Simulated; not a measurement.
**Si3As2: a trial structure relaxed**

The task: take a trial cell of Si3As2 to zero force and stress.

Computed with an electronic-structure code (DFT PBE, scalar-relativistic, plane waves, PAW, unless a step's input says otherwise).

## (1) The system as given

It takes space group Pm-3m (No. 221, cubic). Conventional cell: a = 4.541 Å, b = 4.541 Å, c = 4.541 Å, α = 90.00°, β = 90.00°, γ = 90.00°. Si (site symmetry 4/mmm) has 2 As at 2.27 Å as nearest neighbours. As (site symmetry m-3m) has 12 Si at 3.21 Å as nearest neighbours. Around As (site symmetry m-3m) lie 6 Si at 2.27 Å.

Coordinates:

```cif
data_structure
_symmetry_space_group_name_H-M 'P 1'
_symmetry_Int_Tables_number 1
_cell_length_a 4.5414
_cell_length_b 4.5414
_cell_length_c 4.5414
_cell_angle_alpha 90.000
_cell_angle_beta 90.000
_cell_angle_gamma 90.000
_cell_volume 93.66
loop_
_atom_site_label
_atom_site_type_symbol
_atom_site_fract_x
_atom_site_fract_y
_atom_site_fract_z
_atom_site_occupancy
Si1 Si 0.50000 0.00000 0.00000 1
Si2 Si 0.00000 0.50000 0.00000 1
Si3 Si 0.00000 0.00000 0.50000 1
As1 As 0.50000 0.50000 0.50000 1
As2 As 0.00000 0.00000 0.00000 1
```

The cell is invented: species swapped into a database cell of Tl2F3 (Pm-3m, No. 221), with As on the Tl sites and Si on the F sites. The dimensions are guesses.

## (2) The guess as it stands, on a coarse mesh

input.yaml reads:

```yaml
crystal:
  lattice:
    - [4.54140665, 0.0, 0.0]
    - [0.0, 4.54140665, 0.0]
    - [0.0, 0.0, 4.54140665]
  atoms:
    - { symbol: Si, position: [0.5, 0.0, 0.0] }
    - { symbol: Si, position: [0.0, 0.5, 0.0] }
    - { symbol: Si, position: [0.0, 0.0, 0.5] }
    - { symbol: As, position: [0.5, 0.5, 0.5] }
    - { symbol: As, position: [0.0, 0.0, 0.0] }
basis:
  ecutwfc: 420
kpoints:
  mp_grid: { grid: [4, 4, 4] }
hamiltonian:
  xc: pbe
scf:
  occupations: { method: gaussian, width: 0.1 }
  lower_state_search: "off"
output:
  forces: true
  stress: true
  eigenvalues: true
```

Command:

```bash
> dft run input.yaml --threads 1 --pin off --max-ram 2560MiB --backend cpu --events-out ev --progress --plain --runs-dir out
```

Log, shortened:

```text
Warning: RAYON_NUM_THREADS=1 ignored (pool sized by the plan → 1); use --threads N
[...]
Pseudopotentials: kind: paw
Pseudopotential: Si, paw, valence charge 4, recommended cutoff 420 eV (normal), Si.paw
Pseudopotential: As, paw, valence charge 15, recommended cutoff 420 eV (normal), As.paw
Functional definition: PBE
[...]
Crystal: 5 atoms, lattice volume = 93.664 Å³
Basis set: ecut = 420 eV, 1839 PW (Γ), exchange–correlation on 64×64×64 points (8 copies of the dense FFT grid, shifted against one another)
Bands: 26, of which v1, the nominal top of the filled ones, is band 21 counted from 1 (20 counted from 0)
Symmetry: 48 space group operations
Space group: Pm-3m (ITA 221), of the structure as read, at distance tolerance 4.5e-5 Å
k-points: 10 of 64
[...]
SCF iter   1: F=—  HF=-11614.329844 eV  |F-HF|=—  |Δ(HF+E_count)|=         —  Δρ=5.32e-3  dr2=6.42e-2  ethr=1.77e-3  ⟨swp⟩=6.1  Hψ=1168  notcnv=0
[...]
SCF iter   7: F=-11614.313935 eV  HF=-11614.313935 eV  |F-HF|=4.86e-8  |Δ(HF+E_count)|=   2.43e-8  Δρ=4.11e-6  dr2=3.13e-8  ethr=2.38e-10  ⟨swp⟩=7.2  Hψ=1196  notcnv=0
[...]
SCF converged after 7 iterations
Free energy (F): -11614.313935 eV
[...]
E sigma→0 (E₀):  -11614.309409 eV
Entropy (-TS):   -0.009052 eV (-1.810 meV/atom)
Fermi energy:    9.442668 eV
[...]
--- Forces (eV/Å), atoms counted from 1 ---
  atom   1  Si    -0.00000000     0.00000000     0.00000000
  atom   2  Si    -0.00000000     0.00000000    -0.00000000
  atom   3  Si    -0.00000000     0.00000000     0.00000000
  atom   4  As     0.00000000     0.00000000    -0.00000000
  atom   5  As    -0.00000000     0.00000000    -0.00000000
[...]
--- Stress (GPa, compression-positive) ---
       10.001673       0.000000       0.000000
        0.000000      10.001673       0.000000
        0.000000      -0.000000      10.001673
  P = ⅓ Tr σ = 10.0017 GPa (100.017 kbar)
--- Band table (eV; the first three rows and the last of 10) ---
  k-point 0: bands = ["-27.1851", "-27.1851", "-27.1375", "-27.1375", "-27.1375", "-26.5237", "-26.5237", "-26.5237", "-26.5237", "-26.5237", "-5.9324", "-0.9468", "2.4654", "2.4654", "2.4654", "3.5661", "3.5661", "6.6103", "8.0181", "8.0181", "8.0181", "10.9411", "10.9411", "10.9411", [...]
[...]
```

Wall time 2.7 s (1 thread of Intel Xeon at 2.70GHz, shared host); peak memory 0.35 GiB.

From the probe: pressure 10.0 GPa, largest force 0.00 eV/Å, gap on this mesh none (metal). A guess like this is first relaxed loosely on the coarse mesh.

## (3) Rough relaxation on the coarse mesh

input.yaml: that of step 2 with these lines changed.

```diff
@@ -24 +24,6 @@
   eigenvalues: true
+relax:
+  adjacent_minimum: "off"
+  f_tol: 0.04
+  max_steps: 70
+  cell: { stress_tol: 0.4 }
```

Command:

```bash
> dft run input.yaml --threads 1 --pin off --max-ram 2560MiB --backend cpu --events-out ev --progress --plain --runs-dir out
```

Log:

```text
Warning: RAYON_NUM_THREADS=1 ignored (pool sized by the plan → 1); use --threads N
Engine: dft, x86_64-unknown-linux-gnu
[... 4 set-up lines as earlier in the session ...]
  parameter kappa = 0.804
  parameter beta = 0.06672455060314922
  exchange = pbe_x(kappa = kappa, mu = beta*pi^2/3)
  correlation = pbe_c(beta = beta)
Crystal: 5 atoms, lattice volume = 93.664 Å³
Basis set: ecut = 420 eV, 1839 PW (Γ), exchange–correlation on 64×64×64 points (8 copies of the dense FFT grid, shifted against one another)
Bands: 26, of which v1, the nominal top of the filled ones, is band 21 counted from 1 (20 counted from 0)
[... 2 set-up lines as earlier in the session ...]
k-points: 10 of 64
Non-local potential: Si, projectors of the file, l = 0: 2, l = 1: 2, l = 2: 2
Non-local potential: As, projectors of the file, l = 0: 2, l = 1: 2, l = 2: 3, l = 3: 1
PAW form: soft (Blöchl's): semilocal exchange-correlation on the pseudo side does not see the compensation charge
PAW one-centre angular grid: Si, 110 points (default); XC on 64 Gauss nodes
PAW one-centre angular grid: As, 590 points (default); XC on 64 Gauss nodes
Initial density: superposition of atomic densities (neutral atoms: chi_scale 0, normalization atom), corrected by the library's trained network
Initial wavefunctions: pseudopotential atomic-orbital guess
Functional: x = pbe(κ = 0.804, μ = 0.2195149727645171), c = pbe(β = 0.06672455060314922)
SCF iter   1: F=—  HF=-11614.329844 eV  |F-HF|=—  |Δ(HF+E_count)|=         —  Δρ=5.32e-3  dr2=6.42e-2  ethr=1.77e-3  ⟨swp⟩=6.1  Hψ=1168  notcnv=0
preconditioner: auto → Resta (q_TF=auto, 2.387 Å⁻¹)  ε∞=6.3  [insulator: Δε(μ)=0.332 eV  Ē_g=7.812 eV  σ=0.100 eV  W_gap=0.76  n_scr=18 (ndim 8)  ℏωp=18.0 eV  f_vac=0.000  D(μ)=1.81/eV (n_scr^D=6)  ε∞_Penn≈6.3]
SCF iter   2: F=—  HF=-11614.315584 eV  |F-HF|=—  |Δ(HF+E_count)|=   1.43e-2  Δρ=2.35e-3  dr2=9.14e-3  ethr=1.53e-4  ⟨swp⟩=1.3  Hψ=351  notcnv=0  defer=3
SCF iter   3: F=—  HF=-11614.313900 eV  |F-HF|=—  |Δ(HF+E_count)|=   1.68e-3  Δρ=7.21e-4  dr2=3.90e-4  ethr=2.18e-5  ⟨swp⟩=2.0  Hψ=395  notcnv=0  defer=4
SCF iter   4: F=—  HF=-11614.313875 eV  |F-HF|=—  |Δ(HF+E_count)|=   2.56e-5  Δρ=3.40e-4  dr2=7.69e-5  ethr=9.28e-7  ⟨swp⟩=2.0  Hψ=400  notcnv=0  defer=4
SCF iter   5: F=—  HF=-11614.313936 eV  |F-HF|=—  |Δ(HF+E_count)|=   6.10e-5  Δρ=4.73e-5  dr2=2.59e-6  ethr=1.83e-7  ⟨swp⟩=2.4  Hψ=359  notcnv=0  defer=4
SCF iter   6: F=—  HF=-11614.313935 eV  |F-HF|=—  |Δ(HF+E_count)|=   2.84e-7  Δρ=1.82e-5  dr2=2.04e-7  ethr=6.17e-9  ⟨swp⟩=2.1  Hψ=448  notcnv=0  defer=4
SCF iter   7: F=-11614.313935 eV  HF=-11614.313935 eV  |F-HF|=4.86e-8  |Δ(HF+E_count)|=   2.43e-8  Δρ=4.11e-6  dr2=3.13e-8  ethr=2.38e-10  ⟨swp⟩=7.2  Hψ=1196  notcnv=0
SCF 1 converged in 7 iterations: F = -11614.313935 eV  dr2 = 3.13e-8
relax step   1: F+E_penalty+E_count = -11614.31393542 eV  Δ(F+E_penalty+E_count) = +0.000e0 eV  max|allowed force component| = 4.549e-30 eV/Å  Δτ_max = 0.0000 Å  P = +10.002 GPa  Ω = 93.664 Å³  (7 SCF iters, dr2 threshold 1.00e-7 eV, accepted)
Crystal: 5 atoms, lattice volume = 102.070 Å³
Basis set: ecut = 420 eV, 1935 PW (Γ), exchange–correlation on 64×64×64 points (8 copies of the dense FFT grid, shifted against one another)
Initial density: handed on by an earlier stage of this run
Initial wavefunctions: those handed on with the density
iter 1 solved again at ethr=2.29e-4 eV; its pass at ethr=3.10e-3 eV (dr2=9.61e-2 eV) is discarded
SCF iter   1: F=—  HF=-11614.649840 eV  |F-HF|=—  |Δ(HF+E_count)|=         —  Δρ=5.25e-3  dr2=9.73e-2  ethr=2.29e-4  ⟨swp⟩=1.0  Hψ=1390  notcnv=0
preconditioner: auto → Kerker (q_TF=auto, 2.353 Å⁻¹)  [metal: Δε(μ)=0.069 eV  Ē_g=7.409 eV  σ=0.100 eV  W_gap=0.35  n_scr=26 (ndim 8)  ℏωp=17.2 eV  f_vac=0.000  D(μ)=3.87/eV (n_scr^D=26)]
SCF iter   2: F=—  HF=-11614.633400 eV  |F-HF|=—  |Δ(HF+E_count)|=   1.64e-2  Δρ=2.62e-3  dr2=2.31e-2  ethr=2.29e-4  ⟨swp⟩=1.7  Hψ=277  notcnv=0
preconditioner: auto → Resta (q_TF=auto, 2.353 Å⁻¹)  ε∞=6.5  [insulator: Δε(μ)=0.264 eV  Ē_g=7.378 eV  σ=0.100 eV  W_gap=0.51  n_scr=26 (ndim 8)  ℏωp=17.2 eV  f_vac=0.000  D(μ)=3.98/eV (n_scr^D=26)  ε∞_Penn≈6.5]
SCF iter   3: F=—  HF=-11614.627806 eV  |F-HF|=—  |Δ(HF+E_count)|=   5.59e-3  Δρ=8.28e-4  dr2=1.61e-3  ethr=5.51e-5  ⟨swp⟩=2.0  Hψ=407  notcnv=0
SCF iter   4: F=—  HF=-11614.627044 eV  |F-HF|=—  |Δ(HF+E_count)|=   7.63e-4  Δρ=3.95e-4  dr2=2.21e-4  ethr=3.82e-6  ⟨swp⟩=2.1  Hψ=431  notcnv=0
SCF iter   5: F=—  HF=-11614.627112 eV  |F-HF|=—  |Δ(HF+E_count)|=   6.88e-5  Δρ=9.39e-5  dr2=1.27e-5  ethr=5.27e-7  ⟨swp⟩=2.2  Hψ=451  notcnv=0
SCF iter   6: F=—  HF=-11614.627103 eV  |F-HF|=—  |Δ(HF+E_count)|=   9.55e-6  Δρ=5.78e-5  dr2=4.52e-6  ethr=3.01e-8  ⟨swp⟩=2.1  Hψ=463  notcnv=0
SCF iter   7: F=—  HF=-11614.627103 eV  |F-HF|=—  |Δ(HF+E_count)|=   1.29e-7  Δρ=1.89e-5  dr2=4.75e-7  ethr=1.19e-9  ⟨swp⟩=4.6  Hψ=1242  notcnv=0
SCF iter   8: F=-11614.627103 eV  HF=-11614.627103 eV  |F-HF|=2.72e-8  |Δ(HF+E_count)|=   1.97e-7  Δρ=4.08e-6  dr2=2.28e-8  ethr=1.13e-9  ⟨swp⟩=4.9  Hψ=1099  notcnv=0
SCF 2 converged in 8 iterations: F = -11614.627103 eV  dr2 = 2.28e-8
relax step   2: F+E_penalty+E_count = -11614.62710270 eV  Δ(F+E_penalty+E_count) = -3.132e-1 eV  max|allowed force component| = 6.968e-31 eV/Å  Δτ_max = 0.0000 Å  P = +2.810 GPa  Ω = 102.070 Å³  energy of the carried Pulay correction = -1.235e-3 eV  (8 SCF iters, dr2 threshold 5.00e-7 eV, accepted)
Crystal: 5 atoms, lattice volume = 105.777 Å³
Basis set: ecut = 420 eV, 2103 PW (Γ), exchange–correlation on 64×64×64 points (8 copies of the dense FFT grid, shifted against one another)
iter 1 solved again at ethr=3.80e-5 eV; its pass at ethr=3.10e-3 eV (dr2=1.60e-2 eV) is discarded
SCF iter   1: F=—  HF=-11614.668788 eV  |F-HF|=—  |Δ(HF+E_count)|=         —  Δρ=2.07e-3  dr2=1.61e-2  ethr=3.80e-5  ⟨swp⟩=1.0  Hψ=1373  notcnv=0
preconditioner: auto → Kerker (q_TF=auto, 2.339 Å⁻¹)  [metal: Δε(μ)=0.080 eV  Ē_g=7.264 eV  σ=0.100 eV  W_gap=0.40  n_scr=26 (ndim 8)  ℏωp=16.9 eV  f_vac=0.000  D(μ)=3.61/eV (n_scr^D=26)]
SCF iter   2: F=—  HF=-11614.666056 eV  |F-HF|=—  |Δ(HF+E_count)|=   2.73e-3  Δρ=1.03e-3  dr2=3.83e-3  ethr=3.80e-5  ⟨swp⟩=1.8  Hψ=279  notcnv=0
SCF iter   3: F=—  HF=-11614.665230 eV  |F-HF|=—  |Δ(HF+E_count)|=   8.26e-4  Δρ=3.93e-4  dr2=4.36e-4  ethr=9.11e-6  ⟨swp⟩=2.0  Hψ=390  notcnv=0
SCF iter   4: F=—  HF=-11614.665153 eV  |F-HF|=—  |Δ(HF+E_count)|=   7.73e-5  Δρ=2.27e-4  dr2=8.81e-5  ethr=1.04e-6  ⟨swp⟩=2.0  Hψ=409  notcnv=0
SCF iter   5: F=—  HF=-11614.665133 eV  |F-HF|=—  |Δ(HF+E_count)|=   2.04e-5  Δρ=6.48e-5  dr2=6.32e-6  ethr=2.10e-7  ⟨swp⟩=2.0  Hψ=457  notcnv=0
SCF iter   6: F=—  HF=-11614.665125 eV  |F-HF|=—  |Δ(HF+E_count)|=   8.01e-6  Δρ=4.27e-5  dr2=2.11e-6  ethr=1.50e-8  ⟨swp⟩=2.0  Hψ=454  notcnv=0
SCF iter   7: F=—  HF=-11614.665124 eV  |F-HF|=—  |Δ(HF+E_count)|=   3.89e-7  Δρ=1.40e-5  dr2=2.02e-7  ethr=1.19e-9  ⟨swp⟩=3.6  Hψ=1181  notcnv=0
SCF iter   8: F=-11614.665124 eV  HF=-11614.665124 eV  |F-HF|=9.78e-8  |Δ(HF+E_count)|=   3.78e-7  Δρ=3.91e-6  dr2=1.39e-8  ethr=4.80e-10  ⟨swp⟩=4.5  Hψ=982  notcnv=0
SCF 3 converged in 8 iterations: F = -11614.665124 eV  dr2 = 1.39e-8
relax step   3: F+E_penalty+E_count = -11614.66512394 eV  Δ(F+E_penalty+E_count) = -3.802e-2 eV  max|allowed force component| = 7.363e-31 eV/Å  Δτ_max = 0.0000 Å  P = +0.531 GPa  Ω = 105.777 Å³  energy of the carried Pulay correction = -1.747e-3 eV  (8 SCF iters, dr2 threshold 5.00e-7 eV, accepted)
Crystal: 5 atoms, lattice volume = 106.680 Å³
iter 1 solved again at ethr=1.46e-6 eV; its pass at ethr=3.10e-3 eV (dr2=6.13e-4 eV) is discarded
SCF iter   1: F=—  HF=-11614.666470 eV  |F-HF|=—  |Δ(HF+E_count)|=         —  Δρ=4.11e-4  dr2=6.36e-4  ethr=1.46e-6  ⟨swp⟩=2.0  Hψ=1355  notcnv=0
preconditioner: auto → Kerker (q_TF=auto, 2.336 Å⁻¹)  [metal: Δε(μ)=0.077 eV  Ē_g=7.232 eV  σ=0.100 eV  W_gap=0.39  n_scr=26 (ndim 8)  ℏωp=16.9 eV  f_vac=0.000  D(μ)=3.63/eV (n_scr^D=26)]
SCF iter   2: F=—  HF=-11614.666362 eV  |F-HF|=—  |Δ(HF+E_count)|=   1.08e-4  Δρ=2.23e-4  dr2=1.72e-4  ethr=1.46e-6  ⟨swp⟩=1.6  Hψ=276  notcnv=0
SCF iter   3: F=—  HF=-11614.666470 eV  |F-HF|=—  |Δ(HF+E_count)|=   1.08e-4  Δρ=7.41e-5  dr2=1.67e-5  ethr=4.10e-7  ⟨swp⟩=2.1  Hψ=454  notcnv=0
SCF iter   4: F=—  HF=-11614.666462 eV  |F-HF|=—  |Δ(HF+E_count)|=   8.17e-6  Δρ=3.94e-5  dr2=2.58e-6  ethr=3.99e-8  ⟨swp⟩=2.0  Hψ=462  notcnv=0
SCF iter   5: F=-11614.666461 eV  HF=-11614.666461 eV  |F-HF|=7.32e-8  |Δ(HF+E_count)|=   5.80e-7  Δρ=9.92e-6  dr2=1.72e-7  ethr=1.19e-9  ⟨swp⟩=6.7  Hψ=1245  notcnv=0
SCF 4 converged in 5 iterations: F = -11614.666461 eV  dr2 = 1.72e-7
relax step   4: F+E_penalty+E_count = -11614.66646141 eV  Δ(F+E_penalty+E_count) = -1.337e-3 eV  max|allowed force component| = 1.129e-30 eV/Å  Δτ_max = 0.0000 Å  P = -0.012 GPa  Ω = 106.680 Å³  energy of the carried Pulay correction = -1.869e-3 eV  (5 SCF iters, dr2 threshold 5.00e-7 eV, accepted)
Initial wavefunctions: pseudopotential atomic-orbital guess (no wavefunctions were taken with the density)
iter 1 solved again at ethr=2.32e-7 eV; its pass at ethr=3.10e-3 eV (dr2=9.74e-5 eV) is discarded
SCF iter   1: F=—  HF=-11614.669733 eV  |F-HF|=—  |Δ(HF+E_count)|=         —  Δρ=1.17e-4  dr2=1.63e-6  ethr=2.32e-7  ⟨swp⟩=2.9  Hψ=1782  notcnv=0
preconditioner: auto → Kerker (q_TF=auto, 2.336 Å⁻¹)  [metal: Δε(μ)=0.077 eV  Ē_g=7.233 eV  σ=0.100 eV  W_gap=0.39  n_scr=26 (ndim 8)  ℏωp=16.9 eV  f_vac=0.000  D(μ)=3.64/eV (n_scr^D=26)]
SCF iter   2: F=—  HF=-11614.669912 eV  |F-HF|=—  |Δ(HF+E_count)|=   1.79e-4  Δρ=6.55e-5  dr2=7.79e-7  ethr=3.88e-9  ⟨swp⟩=2.0  Hψ=467  notcnv=0
SCF iter   3: F=—  HF=-11614.669920 eV  |F-HF|=—  |Δ(HF+E_count)|=   8.29e-6  Δρ=2.26e-5  dr2=1.18e-7  ethr=1.86e-9  ⟨swp⟩=2.0  Hψ=367  notcnv=0
SCF iter   4: F=—  HF=-11614.669921 eV  |F-HF|=—  |Δ(HF+E_count)|=   8.24e-7  Δρ=2.63e-6  dr2=5.62e-9  ethr=2.82e-10  ⟨swp⟩=2.0  Hψ=417  notcnv=0
SCF iter   5: F=-11614.669921 eV  HF=-11614.669921 eV  |F-HF|=1.46e-11  |Δ(HF+E_count)|=   6.68e-9  Δρ=7.25e-7  dr2=8.05e-10  ethr=7.62e-12  ⟨swp⟩=4.2  Hψ=947  notcnv=0
SCF 5 converged in 5 iterations: F = -11614.669921 eV  dr2 = 8.05e-10
relax step   5: F+E_penalty+E_count = -11614.66992123 eV  Δ(F+E_penalty+E_count) = -3.460e-3 eV  max|allowed force component| = 6.229e-31 eV/Å  Δτ_max = 0.0000 Å  P = +0.033 GPa  Ω = 106.680 Å³  stress off target by 3.34e-2 GPa  SCF on the basis re-selected at this cell (its energy is not comparable with the rows above)  (5 SCF iters)
basis re-selected at this cell: Δ(F+E_penalty+E_count) = -3.460e-3 eV, ΔP = +0.045 GPa vs the last step (what re-selecting the basis moved, of the pressure what is left beyond the Pulay correction that the steps carried, after the strain that the cell walked since its last selection, with what the two solves' SCF thresholds leave and, on support functions, any second-order correction that the steps lacked; it is no measure of the basis error at this ecutwfc). This SCF's stress stands 3.34e-2 GPa from its target on what of the cell is left free (relax.cell.stress_tol is 4.00e-1 GPa) and its largest allowed force component is 6.23e-31 eV/Å (relax.f_tol is 4.00e-2 eV/Å): within both
SCF converged after 5 iterations
Free energy (F): -11614.669921 eV
Harris-Foulkes:  -11614.669921 eV  (|F-HF|=1.46e-11)
Internal energy: -11614.651709 eV  (E = F + TS)
E sigma→0 (E₀):  -11614.660815 eV
Entropy (-TS):   -0.018212 eV (-3.642 meV/atom)
Fermi energy:    7.883468 eV
--- Per-component energies (eV) ---
  E_band       = -518.762622
  E_kinetic    = 316.550134
  E_local      = -4248.712008  (includes V_loc(G=0)·N_el)
  E_nonlocal   = -1262.872215
  E_hartree    = 2255.134125
  E_xc         = -320.757346
  E_vxc        = -294.082900  (∫ρ·V_xc dr)
  E_paw        = -5205.486430  (= ΣΔE_a)
  E_vpaw       = 460.085764  (= ΣTr[D̂ρ^β])
  E_aug_tail   = 0.000041  (compensation charges beyond the density's cutoff)
  E_ewald      = -3148.508010
  E_smearing   = -0.018212  (= −TS)
  E_closure    = -0.000000  (closes the sum)
  Σ components = -11614.669921   (vs F -11614.669921, Δ=0.00e0)
--- Forces (eV/Å), atoms counted from 1 ---
  atom   1  Si     0.00000000    -0.00000000    -0.00000000
  atom   2  Si    -0.00000000     0.00000000     0.00000000
  atom   3  Si    -0.00000000     0.00000000    -0.00000000
  atom   4  As     0.00000000    -0.00000000    -0.00000000
  atom   5  As    -0.00000000     0.00000000    -0.00000000
  max |Σ_I F_I| component: 6.98e-31 eV/Å
--- Stress (GPa, compression-positive) ---
        0.033398       0.000000      -0.000000
        0.000000       0.033398      -0.000000
       -0.000000      -0.000000       0.033398
  P = ⅓ Tr σ = 0.0334 GPa (0.334 kbar)
--- Band table (eV; the first three rows and the last of 10) ---
  k-point 0: bands = ["-28.7111", "-28.7111", "-28.6798", "-28.6798", "-28.6798", "-28.0114", "-28.0114", "-28.0114", "-28.0114", "-28.0114", "-6.6513", "-2.2738", "1.4920", "1.4920", "1.4920", "1.8522", "1.8522", "4.2722", "6.5590", "6.5590", "6.5590", "9.1575", "9.1575", "9.1575", "11.3869", "11.3869"]
  k-point 1: bands = ["-28.7111", "-28.7107", "-28.6798", "-28.6798", "-28.6798", "-28.0114", "-28.0114", "-28.0114", "-28.0113", "-28.0113", "-6.4591", "-2.5513", "-0.0514", "1.6588", "1.6588", "1.9542", "2.8917", "5.1261", "6.0954", "6.0954", "7.7425", "8.1910", "8.6949", "8.6949", "10.7029", "10.8462"]
  k-point 2: bands = ["-28.7111", "-28.7104", "-28.6798", "-28.6798", "-28.6798", "-28.0114", "-28.0114", "-28.0114", "-28.0113", "-28.0113", "-6.2213", "-3.0032", "-0.3280", "1.8578", "1.8578", "2.0659", "2.2843", "5.5407", "5.5407", "7.5285", "8.0499", "8.6697", "9.0890", "9.0890", "9.7367", "9.7367"]
  k-point 9: bands = ["-28.7100", "-28.7100", "-28.6798", "-28.6798", "-28.6798", "-28.0114", "-28.0114", "-28.0114", "-28.0112", "-28.0112", "-5.4749", "-2.0752", "-1.0209", "-1.0209", "-1.0209", "3.4300", "3.4300", "3.4300", "9.3285", "9.3285", "9.5859", "9.5859", "9.5859", "10.5565", "10.5565", "10.5565"]
--- Relaxed structure (4 steps of the walk, 4 accepted, 1 SCFs on fresh bases) ---
  F+E_penalty+E_count = -11614.66992123 eV   max|allowed force component| = 6.229e-31 eV/Å   (the final SCF, on the basis selected at the relaxed cell)
  cell:  # Å, volume = 106.6803 Å³
    - [4.742725736997177, 3.3382785702712086e-33, 2.3111159332646827e-33]
    - [2.311115933264683e-33, 4.742725736997177, 1.0271626370065257e-33]
    - [1.2839532962581571e-33, 1.0271626370065257e-33, 4.742725736997177]
  atoms:
    - { symbol: Si, position: [0.5, 3.5340187391656906e-37, 4.417523423951768e-37] }
    - { symbol: Si, position: [5.644879067714717e-48, 0.5, -4.417523423937014e-37] }
    - { symbol: Si, position: [-1.7670093695719618e-36, 3.534018739165049e-37, 0.5] }
    - { symbol: As, position: [0.5, 0.5, 0.5] }
    - { symbol: As, position: [-1.325257027190259e-36, -1.4136074956612476e-36, 7.834542590619429e-49] }
```

Run time: 21 s. Hardware: 1 thread of Intel Xeon at 2.70GHz, shared host; peak memory 0.38 GiB.

Relaxation path:

| step | energy from step 1 (eV/cell) | largest force component (eV/Å) | pressure (GPa) | volume (Å³) |
| --- | --- | --- | --- | --- |
| 1 | 0.0000 | 0.0000 | 10.00 | 93.66 |
| 2 | -0.3132 | 0.0000 | 2.81 | 102.07 |
| 3 | -0.3512 | 0.0000 | 0.53 | 105.78 |
| 4 | -0.3525 | 0.0000 | -0.01 | 106.68 |
| 5 | -0.3560 | 0.0000 | 0.03 | 106.68 |

Step 1 is the start. Step 5 repeats the geometry before it on a plane-wave basis chosen anew for that cell, so its energy need not be comparable with the rows above.

|  | before | after | change |
| --- | --- | --- | --- |
| a (Å) | 4.541 | 4.743 | +4.4 % |
| b (Å) | 4.541 | 4.743 | +4.4 % |
| c (Å) | 4.541 | 4.743 | +4.4 % |
| volume (Å³/atom) | 18.73 | 21.34 | +13.9 % |
| shortest distance (Å) | 2.271 | 2.371 | +4.4 % |
| space group (0.01 Å) | Pm-3m | Pm-3m | same |

Forces and stress were held to the start's 48 operations: a distortion of lower symmetry was not tested.

[end of part 1 of 2]
